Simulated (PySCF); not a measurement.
**Solver options tried on AlSe**

The same problem is solved with other solver options, one edit a run.

Method: method and basis as typed in the scripts; program: PySCF 2.14.0.

6 further runs of the same task are left out: 6 that didn't finish.

## 1. The system as given

AlSe: 2 atoms, charge 0, spin multiplicity 2.

Bond lengths: Al1–Se2 2.195 Å.

## 2. The base run

input.py

```python
from pyscf import gto, dft

mol = gto.M(
    atom='Al 0 0 0; Se 0 0 2.195',
    basis='crenbl',
    ecp={'Al': 'crenbl', 'Se': 'crenbl'},
    charge=0,
    spin=1,
    symmetry=True,
    verbose=4,
)
mf = dft.ROKS(mol, xc='wb97')
mf.kernel()
mf.dip_moment()
print('orbital energies (hartree):', mf.mo_energy[..., max(0, mol.nelec[1]-3):mol.nelec[0]+3].round(4))
```

The run is started by

```bash
$ python input.py
```

Its log is not repeated here.

Base result: E(SCF) = -136.549673 Eh, 11 cycles, μ = 4.12 D.

The bond length is a typed value, not an optimised one.

## 3. Convergence threshold 1e-07 hartree

Edit 1 changes convergence threshold: default → 1e-07 hartree.

input.py, as its differences from that of step 2:

```diff
@@ -12,2 +12,3 @@
 mf = dft.ROKS(mol, xc='wb97')
+mf.conv_tol = 1e-07
 mf.kernel()
```

The run is started by

```bash
$ python input.py
```

Output, cut to the lines that bear on the results:

```text
[lines on the frontier levels of each cycle are left out]
PySCF version 2.14.0

[INPUT] verbose = 4
[INPUT] num. atoms = 2
[INPUT] num. electrons = 19
[INPUT] charge = 0
[INPUT] spin (= nelec alpha-beta = 2S) = 1
[INPUT] symmetry True subgroup None
[INPUT] Mole.unit = angstrom
[INPUT] Symbol           X                Y                Z      unit          X                Y                Z       unit  Magmom
[INPUT]  1 Al     0.000000000000   0.000000000000   0.000000000000 AA    0.000000000000   0.000000000000   0.000000000000 Bohr   0.0
[INPUT]  2 Se     0.000000000000   0.000000000000   2.195000000000 AA    0.000000000000   0.000000000000   4.147948843420 Bohr   0.0

nuclear repulsion = 11.5719845668155
point group symmetry = Coov
symmetry origin: [0.         0.         3.00064384]
symmetry axis x: [1. 0. 0.]
symmetry axis y: [0. 1. 0.]
symmetry axis z: [0. 0. 1.]
num. orbitals of irrep A1 = 18
num. orbitals of irrep E1x = 11
num. orbitals of irrep E1y = 11
num. orbitals of irrep E2x = 4
num. orbitals of irrep E2y = 4
number of shells = 18
number of NR pGTOs = 48
number of NR cGTOs = 48
basis = crenbl
ecp = {'Al': 'crenbl', 'Se': 'crenbl'}

******** <class 'pyscf.dft.rks_symm.SymAdaptedROKS'> ********
method = SymAdaptedROKS
initial guess = minao
damping factor = 0
level_shift factor = 0
DIIS = <class 'pyscf.scf.diis.CDIIS'>
diis_start_cycle = 1
diis_space = 8
diis_damp = 0
SCF conv_tol = 1e-07
SCF conv_tol_grad = None
SCF max_cycles = 50
direct_scf = True
direct_scf_tol = 1e-13
num. doubly occ = 9  num. singly occ = 1
XC library pyscf.dft.libxc version 7.0.0
    S. Lehtola, C. Steigemann, M. J.T. Oliveira, and M. A.L. Marques.,  SoftwareX 7, 1–5 (2018)
XC functionals = wb97
    J.-D. Chai and M. Head-Gordon.,  J. Chem. Phys. 128, 084106 (2008)
radial grids:
    Treutler-Ahlrichs [JCP 102, 346 (1995); DOI:10.1063/1.469408] (M4) radial grids

becke partition: Becke, JCP 88, 2547 (1988); DOI:10.1063/1.454033
pruning grids: <function nwchem_prune>
grids dens level: 3
symmetrized grids: True
atomic radii adjust function: <function treutler_atomic_radii_adjust>
small_rho_cutoff = 0
Freeze 0 electrons in irreps []
    19 free electrons in irreps A1 E1x E1y E2x E2y
Set gradient conv threshold to 0.000316228
tot grids = 39608
init E= -131.169587266148
cycle= 1 E= -136.409944574604  delta_E= -5.24  |g|= 0.654  |ddm|= 1.76
cycle= 2 E= -136.319948705529  delta_E= 0.09  |g|= 0.744  |ddm|= 1.24
cycle= 3 E= -136.545220805943  delta_E= -0.225  |g|= 0.0948  |ddm|= 0.785
cycle= 4 E= -136.54927267087  delta_E= -0.00405  |g|= 0.0211  |ddm|= 0.135
cycle= 5 E= -136.549580363945  delta_E= -0.000308  |g|= 0.00447  |ddm|= 0.0338
cycle= 6 E= -136.549641578348  delta_E= -6.12e-05  |g|= 0.00286  |ddm|= 0.0195
cycle= 7 E= -136.549667543656  delta_E= -2.6e-05  |g|= 0.00106  |ddm|= 0.0158
cycle= 8 E= -136.549672191663  delta_E= -4.65e-06  |g|= 0.000366  |ddm|= 0.00677
cycle= 9 E= -136.549672814877  delta_E= -6.23e-07  |g|= 0.000125  |ddm|= 0.00285
cycle= 10 E= -136.549672850832  delta_E= -3.6e-08  |g|= 1.63e-05  |ddm|= 0.000617
Extra cycle  E= -136.549672850988  delta_E= -1.57e-10  |g|= 1.43e-05  |ddm|= 3.21e-05
converged SCF energy = -136.549672850988
Dipole moment(X, Y, Z, Debye):  0.00000,  0.00000, -4.12069
orbital energies (hartree): [-0.4603 -0.3352 -0.3352 -0.2165  0.0098  0.0098  0.0976]
```

It took 2.6 s on 1 thread, shared host.

Outcome: E(SCF) = -136.549673 Eh (no change), 10 cycles, μ = 4.12 D.

## 4. Second-order solver on

Edit 2 changes second-order solver: off → on.

input.py, as its differences from that of step 2:

```diff
@@ -12,2 +12,3 @@
 mf = dft.ROKS(mol, xc='wb97')
+mf = mf.newton()
 mf.kernel()
```

The run is started by

```bash
$ python input.py
```

Output:

```text
[... 32 set-up lines left out, the same as in an earlier log ...]
******** <class 'pyscf.soscf.newton_ah.SecondOrderSymAdaptedROKS'> ********
method = SecondOrderSymAdaptedROKS
[... 7 set-up lines left out, the same as in an earlier log ...]
SCF conv_tol = 1e-09
[... 18 set-up lines left out, the same as in an earlier log ...]
******** <class 'pyscf.dft.rks_symm.SymAdaptedROKS'> Newton solver flags ********
SCF tol = 1e-09
conv_tol_grad = None
max. SCF cycles = 50
[... 2 set-up lines left out, the same as in an earlier log ...]
max_cycle_inner = 12
max_stepsize = 0.05
ah_start_tol = 1e+09
ah_level_shift = 0
ah_conv_tol = 1e-12
ah_lindep = 1e-14
ah_start_cycle = 1
ah_max_cycle = 40
ah_grad_trust_region = 2.5
kf_interval = 4
kf_trust_region = 5
canonicalization = True
Set conv_tol_grad to 3.16228e-05
[... 1 set-up line left out, the same as in an earlier log ...]
Initial guess E= -136.409944574604  |g|= 0.653635
macro= 0  E= -136.545549579211  delta_E= -0.135605  |g|= 0.262136  3 KF 17 JK
macro= 1  E= -136.549672845805  delta_E= -0.00412327  |g|= 0.000191988  4 KF 16 JK
macro= 2  E= -136.54967285099  delta_E= -5.18475e-09  |g|= 6.20763e-05  1 KF 5 JK
macro= 3  E= -136.549672851023  delta_E= -3.37081e-11  |g|= 2.04723e-05  1 KF 3 JK
Canonicalize SCF orbitals
macro X = 4  E=-136.549672851023  |g|= 2.04723e-05  total 10 KF 46 JK
converged SCF energy = -136.549672851023

WARN: Orbital degeneracy broken

Dipole moment(X, Y, Z, Debye):  0.00000,  0.00000, -4.12070
orbital energies (hartree): [-0.4603 -0.3352 -0.3352 -0.2165  0.0098  0.0098  0.0976]
```

Wall time 7.4 s (1 thread, shared host).

Result: E(SCF) = -136.549673 Eh (no change), 4 macro-iterations, μ = 4.12 D.

## 5. Level shift 0.1 hartree

Edit 3 changes level shift: none → 0.1 hartree.

input.py, as its differences from that of step 2:

```diff
@@ -12,2 +12,3 @@
 mf = dft.ROKS(mol, xc='wb97')
+mf.level_shift = 0.1
 mf.kernel()
```

The run is started by

```bash
$ python input.py
```

Output, cut to the lines that bear on the results:

```text
[lines on the frontier levels of each cycle are left out]
[... 34 set-up lines left out, the same as in an earlier log ...]
level_shift factor = 0.1
[... 25 set-up lines left out, the same as in an earlier log ...]
Set gradient conv threshold to 3.16228e-05
[... 1 set-up line left out, the same as in an earlier log ...]
init E= -131.169587266148
cycle= 1 E= -136.417215114452  delta_E= -5.25  |g|= 0.642  |ddm|= 1.75
cycle= 2 E= -136.469986134217  delta_E= -0.0528  |g|= 0.496  |ddm|= 1.01
cycle= 3 E= -136.548168927167  delta_E= -0.0782  |g|= 0.032  |ddm|= 0.421
cycle= 4 E= -136.549189378101  delta_E= -0.00102  |g|= 0.012  |ddm|= 0.0636
cycle= 5 E= -136.549419887681  delta_E= -0.000231  |g|= 0.00621  |ddm|= 0.0284
cycle= 6 E= -136.549565672436  delta_E= -0.000146  |g|= 0.00411  |ddm|= 0.0273
cycle= 7 E= -136.549656887772  delta_E= -9.12e-05  |g|= 0.00153  |ddm|= 0.0312
cycle= 8 E= -136.549669783258  delta_E= -1.29e-05  |g|= 0.000857  |ddm|= 0.0101
cycle= 9 E= -136.549672591893  delta_E= -2.81e-06  |g|= 0.000294  |ddm|= 0.00555
cycle= 10 E= -136.549672836595  delta_E= -2.45e-07  |g|= 7.95e-05  |ddm|= 0.00134
cycle= 11 E= -136.549672850162  delta_E= -1.36e-08  |g|= 2.54e-05  |ddm|= 0.000288
cycle= 12 E= -136.549672850999  delta_E= -8.37e-10  |g|= 1.7e-05  |ddm|= 8.49e-05
Extra cycle  E= -136.549672851042  delta_E= -4.28e-11  |g|= 1.31e-05  |ddm|= 1.68e-05
converged SCF energy = -136.549672851042
Dipole moment(X, Y, Z, Debye):  0.00000,  0.00000, -4.12069
orbital energies (hartree): [-0.4603 -0.3352 -0.3352 -0.2165  0.0098  0.0098  0.0976]
```

It took 3 s on 1 thread, shared host.

Outcome: E(SCF) = -136.549673 Eh (no change), 12 cycles, μ = 4.12 D.

## 6. DIIS space 2

Edit 4 changes DIIS space: default → 2.

input.py, as its differences from that of step 2:

```diff
@@ -12,2 +12,3 @@
 mf = dft.ROKS(mol, xc='wb97')
+mf.diis_space = 2
 mf.kernel()
```

The run is started by

```bash
$ python input.py
```

Output, cut to the lines that bear on the results:

```text
[lines on the frontier levels of each cycle are left out]
[... 37 set-up lines left out, the same as in an earlier log ...]
diis_space = 2
[... 24 set-up lines left out, the same as in an earlier log ...]
init E= -131.169587266148
cycle= 1 E= -136.409944574604  delta_E= -5.24  |g|= 0.654  |ddm|= 1.76
cycle= 2 E= -136.319948705529  delta_E= 0.09  |g|= 0.744  |ddm|= 1.24
cycle= 3 E= -136.545220805943  delta_E= -0.225  |g|= 0.0948  |ddm|= 0.785
cycle= 4 E= -136.549013132082  delta_E= -0.00379  |g|= 0.0409  |ddm|= 0.153
cycle= 5 E= -136.549567632833  delta_E= -0.000555  |g|= 0.00758  |ddm|= 0.031
cycle= 6 E= -136.549610365155  delta_E= -4.27e-05  |g|= 0.00803  |ddm|= 0.0188
cycle= 7 E= -136.549644678507  delta_E= -3.43e-05  |g|= 0.00195  |ddm|= 0.0107
cycle= 8 E= -136.549660060916  delta_E= -1.54e-05  |g|= 0.0018  |ddm|= 0.00839
cycle= 9 E= -136.549664718119  delta_E= -4.66e-06  |g|= 0.000978  |ddm|= 0.00349
cycle= 10 E= -136.549669411132  delta_E= -4.69e-06  |g|= 0.000939  |ddm|= 0.00481
cycle= 11 E= -136.549670493849  delta_E= -1.08e-06  |g|= 0.000525  |ddm|= 0.00161
cycle= 12 E= -136.549671753546  delta_E= -1.26e-06  |g|= 0.000493  |ddm|= 0.0023
cycle= 13 E= -136.549672145926  delta_E= -3.92e-07  |g|= 0.000291  |ddm|= 0.000951
cycle= 14 E= -136.549672558856  delta_E= -4.13e-07  |g|= 0.000268  |ddm|= 0.00141
cycle= 15 E= -136.549672663499  delta_E= -1.05e-07  |g|= 0.000157  |ddm|= 0.000527
cycle= 16 E= -136.549672760256  delta_E= -9.68e-08  |g|= 0.000141  |ddm|= 0.000616
cycle= 17 E= -136.549672794863  delta_E= -3.46e-08  |g|= 8.48e-05  |ddm|= 0.000284
cycle= 18 E= -136.54967282946  delta_E= -3.46e-08  |g|= 7.42e-05  |ddm|= 0.000419
cycle= 19 E= -136.549672838603  delta_E= -9.14e-09  |g|= 4.82e-05  |ddm|= 0.000177
cycle= 20 E= -136.549672844542  delta_E= -5.94e-09  |g|= 3.87e-05  |ddm|= 0.000144
cycle= 21 E= -136.549672847361  delta_E= -2.82e-09  |g|= 2.56e-05  |ddm|= 8.69e-05
cycle= 22 E= -136.549672849861  delta_E= -2.5e-09  |g|= 2.13e-05  |ddm|= 0.000121
cycle= 23 E= -136.549672850605  delta_E= -7.44e-10  |g|= 1.99e-05  |ddm|= 7.01e-05
Extra cycle  E= -136.549672850792  delta_E= -1.87e-10  |g|= 1.97e-05  |ddm|= 4.14e-05
converged SCF energy = -136.549672850792
Dipole moment(X, Y, Z, Debye):  0.00000,  0.00000, -4.12079
orbital energies (hartree): [-0.4603 -0.3352 -0.3352 -0.2165  0.0098  0.0098  0.0976]
```

Run time: 4.7 s. Hardware: 1 thread, shared host.

Result: E(SCF) = -136.549673 Eh (no change), 23 cycles, μ = 4.12 D.

## 7. Side by side

```
                                run  E(SCF) (hartree)  from base (eV)   cycles  SCF dipole (D)
                               base       -136.549673               0       11            4.12
convergence threshold 1e-07 hartree       -136.549673          0.0000       10            4.12
             second-order solver on       -136.549673          0.0000  4 macro            4.12
            level shift 0.1 hartree       -136.549673          0.0000       12            4.12
                       DIIS space 2       -136.549673          0.0000       23            4.12
```

Wall time on 1 thread, shared host, start-up included: base 2.9 s; convergence threshold 1e-07 hartree 2.6 s; second-order solver on 7.4 s; level shift 0.1 hartree 3 s; DIIS space 2 4.7 s.

Distance from each run's final energy (log10 hartree) by cycle:

```
                                run  cycle 1  cycle 2  cycle 3  cycle 5  cycle 8  cycle 12
                               base     -0.9     -0.6     -2.4     -4.0     -6.2      done
convergence threshold 1e-07 hartree     -0.9     -0.6     -2.4     -4.0     -6.2      done
             second-order solver on     -2.4     -8.3    -10.5     done     done      done
            level shift 0.1 hartree     -0.9     -1.1     -2.8     -3.6     -5.5     -10.4
                       DIIS space 2     -0.9     -0.6     -2.4     -4.0     -4.9      -6.0
```

No change of the SCF energy comes from convergence threshold 1e-07 hartree or second-order solver on or level shift 0.1 hartree or DIIS space 2. The base needs 11 cycles and the run with DIIS space 2 needs 23.
